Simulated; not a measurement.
# C₂HF₂Si radical: single points with varied inputs

Aim: run C₂HF₂Si radical under a spread of inputs, and see what each costs and gives.

Program: an electronic-structure code, Gaussian basis. Level of theory: the settings change from run to run. These are calculated values, not measurements.

### Step 1. The relaxed structure

An earlier PBE0-D4 in a triple-zeta def2 set relaxation fixed the geometry.

6 atoms, charge 0, spin multiplicity 2.

Atoms are counted from 1 here; the program's logs count them from 0.

Bond lengths: C1–C2 1.207 Å, C1–H6 1.067 Å, C2–Si3 1.809 Å, Si3–F4 1.588 Å, Si3–F5 1.588 Å. Angles: C2–C1–H6 178.8°, C1–C2–Si3 171.4°, C2–Si3–F4 109.5°, C2–Si3–F5 109.5°, F4–Si3–F5 107.2°.

### Step 2. revPBE0/ANO-RCC-VTZP

Set apart from the defaults: charge +1, multiplicity 1, a point charge of -1.00 e beside it, D3(BJ) dispersion.

File in.yaml:

```yaml
crystal:
  periodic: [false, false, false]
  atoms:
    - {symbol: C, position_ang: [-0.085898, 0.313442, 1.696404]}
    - {symbol: C, position_ang: [-0.084922, 0.112394, 0.506336]}
    - {symbol: Si, position_ang: [-0.336347, -0.088597, -1.273296]}
    - {symbol: F, position_ang: [-0.155976, -1.617160, -1.664255]}
    - {symbol: F, position_ang: [0.771508, 0.732672, -2.060734]}
    - {symbol: H, position_ang: [-0.066364, 0.483250, 2.749346]}
basis:
  gaussian: {orbitals: ANO-RCC-VTZP, point_charges: [{charge: -1.00, position_ang: [3.427, 0.820, 0.642]}]}
total_charge: 1
hamiltonian: {xc: {name: revPBE0}, dispersion: d3bj}
```

Started as:

```
dft run in.yaml --threads 4 --pin off --events-out ev --progress --plain --max-ram 10444MiB
```

What it wrote:

```text
Functional definition: revPBE0
  name "revPBE0"
  cite "Zhang & Yang, Phys. Rev. Lett. 80, 890 (1998) doi:10.1103/PhysRevLett.80.890"
  cite "Adamo & Barone, J. Chem. Phys. 110, 6158 (1999) doi:10.1063/1.478522"
  cite "Perdew, Burke & Ernzerhof, Phys. Rev. Lett. 77, 3865 (1996) doi:10.1103/PhysRevLett.77.3865"
  parameter a = 0.25
  parameter kappa = 1.245
  parameter beta = 0.06672455060314922
  exchange = (1 - a)*pbe_x(kappa = kappa, mu = beta*pi^2/3) + a*exact_x
  correlation = pbe_c(beta = beta)
1278 factors; their error is unknown
mean field evaluation 1: about -15402.4083 eV, gradient 9.1e1 eV
mean field evaluation 2: about -15363.1244 eV, gradient 1.6e2 eV
mean field evaluation 4: about -15415.4326 eV, gradient 2.0e1 eV
mean field evaluation 8: about -15416.4096 eV, gradient 8.5e-2 eV
mean field evaluation 16: about -15416.5070 eV, gradient 9.9e-5 eV
mean field -15416.50700132 eV, -566.5461826149 hartree, gradient 2.6e-5 eV, S^2 0.000000; 0 other end points of the search recorded, 0 dependent functions left out
reference -15416.50704967 eV, -566.5461843915 hartree; 22, 22 occupied and 146, 146 virtual orbitals, 1278 factors
Total energy: -15416.75440019 eV, -566.5552743555 hartree
Relativity: scalar
```

Run time: 2.4 s. Hardware: 4 threads of Arm Neoverse V1, shared host.

### Step 3. wB97/def2-TZVPP

This run has a point charge of -1.00 e beside it, relativity set to scalar, high accuracy.

in.yaml, as its differences from that of step 2:

```diff
@@ -10,4 +10,5 @@
 basis:
-  gaussian: {orbitals: ANO-RCC-VTZP, point_charges: [{charge: -1.00, position_ang: [3.427, 0.820, 0.642]}]}
-total_charge: 1
-hamiltonian: {xc: {name: revPBE0}, dispersion: d3bj}
+  gaussian: {orbitals: def2-TZVPP, point_charges: [{charge: -1.00, position_ang: [4.790, 0.508, 0.271]}]}
+magnetization: {spin_polarized: true, initial_magnetization: 1}
+hamiltonian: {xc: {name: wB97}, pseudopotentials: {relativity: scalar}}
+accuracy: high
```

The command is unchanged.

What it wrote, shortened:

```text
Functional definition: wB97
  name "wB97"
  cite "Chai & Head-Gordon, J. Chem. Phys. 128, 084106 (2008) doi:10.1063/1.2834918"
  cite "Becke, J. Chem. Phys. 107, 8554 (1997) doi:10.1063/1.475007"
[...]
  # The coefficients of nought are those of the uniform gas.
[...]
      + integral(e_c_pw_opposite_spin*poly(b97_u_opposite, 1, cos1, cos2, cos3, cos4))
2868 factors; integrals over basis functions are off by at most 1.2e-8 eV
582 factors; integrals over basis functions are off by at most 2.1e-9 eV
[...]
mean field -15423.87871574 eV, -566.8170881231 hartree, gradient 7.3e-8 eV, S^2 0.752505; 0 other end points of the search recorded, 0 dependent functions left out
reference -15423.87871510 eV, -566.8170880996 hartree; 23, 22 occupied and 157, 158 virtual orbitals, 2868 factors
Total energy: -15423.87871510 eV, -566.8170880996 hartree
Relativity: scalar
```

It took 24 s on 4 threads of Arm Neoverse V1, shared host; peak memory 1.2 GiB.

⟨S²⟩ 0.753.

### Step 4. B97/6-31++G**

Set apart from the defaults: restricted open-shell orbitals, atoms shaken by 0.08 Å, density fitting with def2-universal-jkfit, relativity set to scalar.

File in.yaml:

```yaml
crystal:
  periodic: [false, false, false]
  atoms:
    - {symbol: C, position_ang: [-0.120193, 0.280308, 1.716567]}
    - {symbol: C, position_ang: [-0.097598, 0.116995, 0.450325]}
    - {symbol: Si, position_ang: [-0.300968, -0.113300, -1.351083]}
    - {symbol: F, position_ang: [-0.248430, -1.550072, -1.754173]}
    - {symbol: F, position_ang: [0.724694, 0.822981, -2.100497]}
    - {symbol: H, position_ang: [-0.222744, 0.439434, 2.735886]}
basis:
  gaussian: {orbitals: "6-31++G**", fitting: {mean_field: def2-universal-jkfit}}
magnetization: {spin_polarized: false, initial_magnetization: 1}
hamiltonian: {xc: {name: B97}, pseudopotentials: {relativity: scalar}}
output: {forces: true}
```

Same command.

What it wrote, shortened:

```text
Functional definition: B97
  name "B97"
  cite "Becke, J. Chem. Phys. 107, 8554 (1997) doi:10.1063/1.475007"
[...]
      + integral(e_c_pw_opposite_spin*poly(b97_u_opposite, cos0, cos1, cos2))
450 factors; integrals over basis functions are off by at most 1.1e-1 eV
[...]
mean field -15417.25137522 eV, -566.5735378511 hartree, gradient 2.5e-5 eV, S^2 0.750000; 2 other end points of the search recorded, 0 dependent functions left out
[...]
reference -15417.25143018 eV, -566.5735398707 hartree; 23, 22 occupied and 82, 83 virtual orbitals, 450 factors
Total energy: -15417.25143018 eV, -566.5735398707 hartree
Relativity: scalar
Atom 0 at    -0.120193     0.280308     1.716567 Å, force    -0.003079    -0.780754    -6.252611 eV/Å
Atom 1 at    -0.097598     0.116995     0.450325 Å, force     0.208288     0.333914     4.590468 eV/Å
Atom 2 at    -0.300968    -0.113300    -1.351083 Å, force    -2.138093     5.132574     2.551007 eV/Å
Atom 3 at    -0.248430    -1.550072    -1.754173 Å, force     0.700728    -5.440407    -1.561999 eV/Å
Atom 4 at     0.724694     0.822981    -2.100497 Å, force     1.262648     0.533370    -0.803637 eV/Å
Atom 5 at    -0.222744     0.439434     2.735886 Å, force    -0.030492     0.221303     1.476772 eV/Å
Dipole moment:    -0.126354    -0.009063     0.321080 e Å
```

Wall time 4.7 s (4 threads of Arm Neoverse V1, shared host).

Largest force 6.301 eV/Å, dipole 1.66 D.

### Step 5. BHLYP/cc-pVTZ-DK

Options: restricted open-shell orbitals, D3(BJ) with three-body dispersion.

File in.yaml:

```yaml
crystal:
  periodic: [false, false, false]
  atoms:
    - {symbol: C, position_ang: [-0.085898, 0.313442, 1.696404]}
    - {symbol: C, position_ang: [-0.084922, 0.112394, 0.506336]}
    - {symbol: Si, position_ang: [-0.336347, -0.088597, -1.273296]}
    - {symbol: F, position_ang: [-0.155976, -1.617160, -1.664255]}
    - {symbol: F, position_ang: [0.771508, 0.732672, -2.060734]}
    - {symbol: H, position_ang: [-0.066364, 0.483250, 2.749346]}
basis:
  gaussian: {orbitals: cc-pVTZ-DK}
magnetization: {spin_polarized: false, initial_magnetization: 1}
hamiltonian: {xc: {name: BHLYP}, dispersion: d3bjatm}
```

Same command.

What it wrote:

```text
Functional definition: BHLYP
  name "BHLYP"
  cite "Becke, J. Chem. Phys. 98, 1372 (1993) doi:10.1063/1.464304"
  cite "Becke, Phys. Rev. A 38, 3098 (1988) doi:10.1103/PhysRevA.38.3098"
  cite "Lee, Yang & Parr, Phys. Rev. B 37, 785 (1988) doi:10.1103/PhysRevB.37.785"
  parameter a = 0.5
  exchange = (1 - a)*b88_x + a*exact_x
  correlation = lyp_c
1108 factors; their error is unknown
mean field evaluation 1: about -15418.3130 eV, gradient 5.3e1 eV
mean field evaluation 2: about -15416.3682 eV, gradient 5.9e1 eV
mean field evaluation 4: about -15423.7742 eV, gradient 4.8e0 eV
mean field evaluation 8: about -15423.8401 eV, gradient 7.4e-2 eV
mean field evaluation 16: about -15423.9446 eV, gradient 3.6e-5 eV
mean field -15423.94462946 eV, -566.8195104074 hartree, gradient 3.6e-5 eV, S^2 0.750000; 0 other end points of the search recorded, 0 dependent functions left out
reference -15423.94477951 eV, -566.8195159217 hartree; 23, 22 occupied and 145, 146 virtual orbitals, 1108 factors
Total energy: -15424.11631939 eV, -566.8258198960 hartree
Relativity: scalar
```

It took 2.4 s on 4 threads of Arm Neoverse V1, shared host; peak memory 0.47 GiB.

### Step 6. wB97/def2-SVPD

Set apart from the defaults: restricted open-shell orbitals, atoms shaken by 0.03 Å, finite nuclei.

File in.yaml:

```yaml
crystal:
  periodic: [false, false, false]
  atoms:
    - {symbol: C, position_ang: [-0.132442, 0.295622, 1.687450]}
    - {symbol: C, position_ang: [-0.113549, 0.115619, 0.526292]}
    - {symbol: Si, position_ang: [-0.384804, -0.057149, -1.249984]}
    - {symbol: F, position_ang: [-0.108228, -1.589630, -1.659740]}
    - {symbol: F, position_ang: [0.748668, 0.691847, -2.056134]}
    - {symbol: H, position_ang: [-0.046282, 0.504402, 2.735231]}
basis:
  gaussian: {orbitals: def2-SVPD, nuclear_model: gaussian}
magnetization: {spin_polarized: false, initial_magnetization: 1}
hamiltonian: {xc: {name: wB97}}
output: {forces: true}
```

Launched as before.

What it wrote, shortened:

```text
Functional definition: wB97
  name "wB97"
  cite "Chai & Head-Gordon, J. Chem. Phys. 128, 084106 (2008) doi:10.1063/1.2834918"
  cite "Becke, J. Chem. Phys. 107, 8554 (1997) doi:10.1063/1.475007"
[...]
  # The coefficients of nought are those of the uniform gas.
[...]
      + integral(e_c_pw_opposite_spin*poly(b97_u_opposite, 1, cos1, cos2, cos3, cos4))
1000 factors; their error is unknown
479 factors; integrals over basis functions are off by at most 4.1e-5 eV
[...]
mean field -15391.90929083 eV, -565.6422334271 hartree, gradient 7.3e-5 eV, S^2 0.750000; 0 other end points of the search recorded, 0 dependent functions left out
[...]
reference -15391.90928013 eV, -565.6422330339 hartree; 23, 22 occupied and 95, 96 virtual orbitals, 1000 factors
Total energy: -15391.90928013 eV, -565.6422330339 hartree
Atom 0 at    -0.132442     0.295622     1.687450 Å, force     0.250727     0.842563     4.450716 eV/Å
Atom 1 at    -0.113549     0.115619     0.526292 Å, force    -0.181569    -0.612447    -4.187118 eV/Å
Atom 2 at    -0.384804    -0.057149    -1.249984 Å, force    -1.106569    -0.483677     0.580759 eV/Å
Atom 3 at    -0.108228    -1.589630    -1.659740 Å, force    -0.174443    -1.022481    -0.152766 eV/Å
Atom 4 at     0.748668     0.691847    -2.056134 Å, force     1.331676     1.331993    -0.976965 eV/Å
Atom 5 at    -0.046282     0.504402     2.735231 Å, force    -0.119823    -0.055951     0.285374 eV/Å
Dipole moment:    -0.232230     0.213541     0.465038 e Å
```

Wall time 4.7 s (4 threads of Arm Neoverse V1, shared host).

Largest force 4.537 eV/Å, dipole 2.70 D.

### Step 7. r2SCAN50/aug-cc-pVTZ

Set apart from the defaults: D4 dispersion.

File in.yaml:

```yaml
crystal:
  periodic: [false, false, false]
  atoms:
    - {symbol: C, position_ang: [-0.085898, 0.313442, 1.696404]}
    - {symbol: C, position_ang: [-0.084922, 0.112394, 0.506336]}
    - {symbol: Si, position_ang: [-0.336347, -0.088597, -1.273296]}
    - {symbol: F, position_ang: [-0.155976, -1.617160, -1.664255]}
    - {symbol: F, position_ang: [0.771508, 0.732672, -2.060734]}
    - {symbol: H, position_ang: [-0.066364, 0.483250, 2.749346]}
basis:
  gaussian: {orbitals: aug-cc-pVTZ}
magnetization: {spin_polarized: true, initial_magnetization: 1}
hamiltonian: {xc: {name: r2SCAN50}, dispersion: d4}
```

Same command.

What it wrote, shortened:

```text
Functional definition: r2SCAN50
  name "r2SCAN50"
  cite "Bursch, Neugebauer, Ehlert & Grimme, J. Chem. Phys. 156, 134105 (2022) doi:10.1063/5.0086040"
  cite "Furness, Kaplan, Ning, Perdew & Sun, J. Phys. Chem. Lett. 11, 8208 (2020) doi:10.1021/acs.jpclett.0c02405"
  cite "Furness, Kaplan, Ning, Perdew & Sun, J. Phys. Chem. Lett. 11, 9248 (2020) doi:10.1021/acs.jpclett.0c03077"
  parent r2scan
[...]
1323 factors; their error is unknown
[...]
mean field -15398.88108086 eV, -565.8984419853 hartree, gradient 2.6e-5 eV, S^2 0.755547; 0 other end points of the search recorded, 0 dependent functions left out
reference -15398.88109637 eV, -565.8984425550 hartree; 23, 22 occupied and 234, 235 virtual orbitals, 1323 factors
Total energy: -15398.91952090 eV, -565.8998546306 hartree
```

Run time: 24 s. Hardware: 4 threads of Arm Neoverse V1, shared host; peak memory 1.2 GiB.

⟨S²⟩ 0.756.

### Step 8. wB97/6-31G

This run has charge -1, multiplicity 1, atoms shaken by 0.08 Å, relativity set to none.

File in.yaml:

```yaml
crystal:
  periodic: [false, false, false]
  atoms:
    - {symbol: C, position_ang: [-0.069284, 0.235920, 1.654664]}
    - {symbol: C, position_ang: [-0.107643, 0.029670, 0.525184]}
    - {symbol: Si, position_ang: [-0.373047, -0.110301, -1.238103]}
    - {symbol: F, position_ang: [-0.119782, -1.770919, -1.688691]}
    - {symbol: F, position_ang: [0.877800, 0.730093, -2.022656]}
    - {symbol: H, position_ang: [-0.011523, 0.502794, 2.815904]}
basis:
  gaussian: {orbitals: 6-31G}
total_charge: -1
hamiltonian: {xc: {name: wB97}, pseudopotentials: {relativity: none}}
```

The command is unchanged.

What it wrote, shortened:

```text
Functional definition: wB97
  name "wB97"
  cite "Chai & Head-Gordon, J. Chem. Phys. 128, 084106 (2008) doi:10.1063/1.2834918"
  cite "Becke, J. Chem. Phys. 107, 8554 (1997) doi:10.1063/1.475007"
[...]
  # The coefficients of nought are those of the uniform gas.
[...]
      + integral(e_c_pw_opposite_spin*poly(b97_u_opposite, 1, cos1, cos2, cos3, cos4))
576 factors; integrals over basis functions are off by at most 2.1e-4 eV
259 factors; integrals over basis functions are off by at most 8.3e-6 eV
[...]
mean field -15397.22946131 eV, -565.8377460860 hartree, gradient 8.6e-5 eV, S^2 0.000000; 0 other end points of the search recorded, 0 dependent functions left out
reference -15397.22945287 eV, -565.8377457762 hartree; 23, 23 occupied and 28, 28 virtual orbitals, 576 factors
Total energy: -15397.22945287 eV, -565.8377457762 hartree
```

It took 1 s on 4 threads of Arm Neoverse V1, shared host.

### Step 9. MP2/cc-pVTZ

Options: a point charge of -1.00 e beside it.

File in.yaml:

```yaml
crystal:
  periodic: [false, false, false]
  atoms:
    - {symbol: C, position_ang: [-0.085898, 0.313442, 1.696404]}
    - {symbol: C, position_ang: [-0.084922, 0.112394, 0.506336]}
    - {symbol: Si, position_ang: [-0.336347, -0.088597, -1.273296]}
    - {symbol: F, position_ang: [-0.155976, -1.617160, -1.664255]}
    - {symbol: F, position_ang: [0.771508, 0.732672, -2.060734]}
    - {symbol: H, position_ang: [-0.066364, 0.483250, 2.749346]}
basis:
  gaussian: {orbitals: cc-pVTZ, point_charges: [{charge: -1.00, position_ang: [3.278, 0.587, 0.980]}]}
magnetization: {spin_polarized: true, initial_magnetization: 1}
hamiltonian: {xc: {name: HF}}
correlation: {method: mp2}
output: {forces: true}
```

Same command.

What it wrote, shortened:

```text
Functional definition: HF
  name "HF"
  cite "Fock, Z. Phys. 61, 126 (1930) doi:10.1007/BF01340294"
  parent pbe
[...]
1013 factors; integrals over basis functions are off by at most 1.1e-3 eV
[...]
mean field -15355.02242174 eV, -564.2866659909 hartree, gradient 2.3e-6 eV, S^2 0.782615; 2 other end points of the search recorded, 0 dependent functions left out
9 core orbitals not correlated: weight in the atoms' cores, before any rotation towards them, 1.000 or more for the frozen orbitals, at most 0.000 for the correlated occupied ones
reference -15355.02242174 eV, -564.2866659909 hartree; 14, 13 occupied and 145, 146 virtual orbitals, 1013 factors
second order -24.08643914 eV of doubles, -0.00000000 eV of singles
[...]
Total energy: -15379.10886088 eV, -565.1718263028 hartree
Atom 0 at    -0.085898     0.313442     1.696404 Å, force     0.169528    -0.585333    -2.790357 eV/Å
Atom 1 at    -0.084922     0.112394     0.506336 Å, force    -0.702163     0.740371     3.627454 eV/Å
Atom 2 at    -0.336347    -0.088597    -1.273296 Å, force     0.403390     0.348960    -0.109183 eV/Å
Atom 3 at    -0.155976    -1.617160    -1.664255 Å, force    -0.028572    -0.617232    -0.212925 eV/Å
Atom 4 at     0.771508     0.732672    -2.060734 Å, force     0.021837     0.151875    -0.334577 eV/Å
Atom 5 at    -0.066364     0.483250     2.749346 Å, force     0.198829    -0.030816    -0.225448 eV/Å
Dipole moment:     0.059387     0.184103     0.488091 e Å
```

Wall time 7 s (4 threads of Arm Neoverse V1, shared host); peak memory 0.78 GiB.

Largest force 3.768 eV/Å, dipole 2.52 D, ⟨S²⟩ 0.783.

### Step 10. r2SCAN0/STO-3G

Options: charge +1, multiplicity 1.

in.yaml, as its differences from that of step 9:

```diff
@@ -10,6 +10,5 @@
 basis:
-  gaussian: {orbitals: cc-pVTZ, point_charges: [{charge: -1.00, position_ang: [3.278, 0.587, 0.980]}]}
-magnetization: {spin_polarized: true, initial_magnetization: 1}
-hamiltonian: {xc: {name: HF}}
-correlation: {method: mp2}
+  gaussian: {orbitals: STO-3G}
+total_charge: 1
+hamiltonian: {xc: {name: r2SCAN0}}
 output: {forces: true}
```

Launched as before.

What it wrote, shortened:

```text
Functional definition: r2SCAN0
  name "r2SCAN0"
  cite "Bursch, Neugebauer, Ehlert & Grimme, J. Chem. Phys. 156, 134105 (2022) doi:10.1063/5.0086040"
  cite "Furness, Kaplan, Ning, Perdew & Sun, J. Phys. Chem. Lett. 11, 8208 (2020) doi:10.1021/acs.jpclett.0c02405"
  cite "Furness, Kaplan, Ning, Perdew & Sun, J. Phys. Chem. Lett. 11, 9248 (2020) doi:10.1021/acs.jpclett.0c03077"
  parent r2scan
[...]
384 factors; integrals over basis functions are off by at most 2.9e-5 eV
[...]
mean field -15193.59053502 eV, -558.3541535765 hartree, gradient 6.9e-5 eV, S^2 0.000000; 0 other end points of the search recorded, 0 dependent functions left out
[...]
reference -15193.59053827 eV, -558.3541536960 hartree; 22, 22 occupied and 8, 8 virtual orbitals, 384 factors
Total energy: -15193.59053827 eV, -558.3541536960 hartree
Atom 0 at    -0.085898     0.313442     1.696404 Å, force    -0.048498    -0.075630    -0.561855 eV/Å
Atom 1 at    -0.084922     0.112394     0.506336 Å, force    -1.429074     0.280180    -1.682768 eV/Å
Atom 2 at    -0.336347    -0.088597    -1.273296 Å, force     2.696933    -0.631368     2.567253 eV/Å
Atom 3 at    -0.155976    -1.617160    -1.664255 Å, force    -0.874259    -0.304175    -0.643964 eV/Å
Atom 4 at     0.771508     0.732672    -2.060734 Å, force    -0.513893     0.608826    -0.797951 eV/Å
Atom 5 at    -0.066364     0.483250     2.749346 Å, force     0.168792     0.122168     1.119285 eV/Å
Dipole moment:    -0.488695     0.203751     0.064499 e Å
```

It took 0.8 s on 4 threads of Arm Neoverse V1, shared host.

Largest force 3.777 eV/Å.

### Step 11. The runs in one table

| level | charge | multiplicity | geometry | functions | energy (eV) | time |
| --- | --- | --- | --- | --- | --- | --- |
| revPBE0/ANO-RCC-VTZP | 1 | 1 | relaxed, point charge | 168 | -15416.754 | 2.4 s |
| wB97/def2-TZVPP | 0 | 2 | relaxed, point charge | 180 | -15423.879 | 24 s |
| B97/6-31++G** | 0 | 2 | shaken | 105 | -15417.251 | 4.7 s |
| BHLYP/cc-pVTZ-DK | 0 | 2 | relaxed | 168 | -15424.116 | 2.4 s |
| wB97/def2-SVPD | 0 | 2 | shaken | 118 | -15391.909 | 4.7 s |
| r2SCAN50/aug-cc-pVTZ | 0 | 2 | relaxed | 257 | -15398.920 | 24 s |
| wB97/6-31G | -1 | 1 | shaken | 51 | -15397.229 | 1 s |
| MP2/cc-pVTZ | 0 | 2 | relaxed, point charge | 168 | -15379.109 | 7 s |
| r2SCAN0/STO-3G | 1 | 1 | relaxed | 30 | -15193.591 | 0.8 s |

### Step 12. Summary of results

| quantity | value |
| --- | --- |
| runs | 9 |
| quickest | r2SCAN0/STO-3G, 0.8 s |
| slowest | wB97/def2-TZVPP, 24 s |
| spread of total energies, same state and geometry | 25.2 eV |

What this shows: wB97/def2-TZVPP took 29 times as long as r2SCAN0/STO-3G. The jobs differ in tasks and options as well as level. Total energies at one charge and spin differ by 25 eV between levels, so only differences within one level mean anything. Some of these runs are scalar-relativistic and others not, which shifts the totals of all-electron atoms past neon by several eV an atom and more; core potentials, where a basis has them, take the core out of the total altogether.
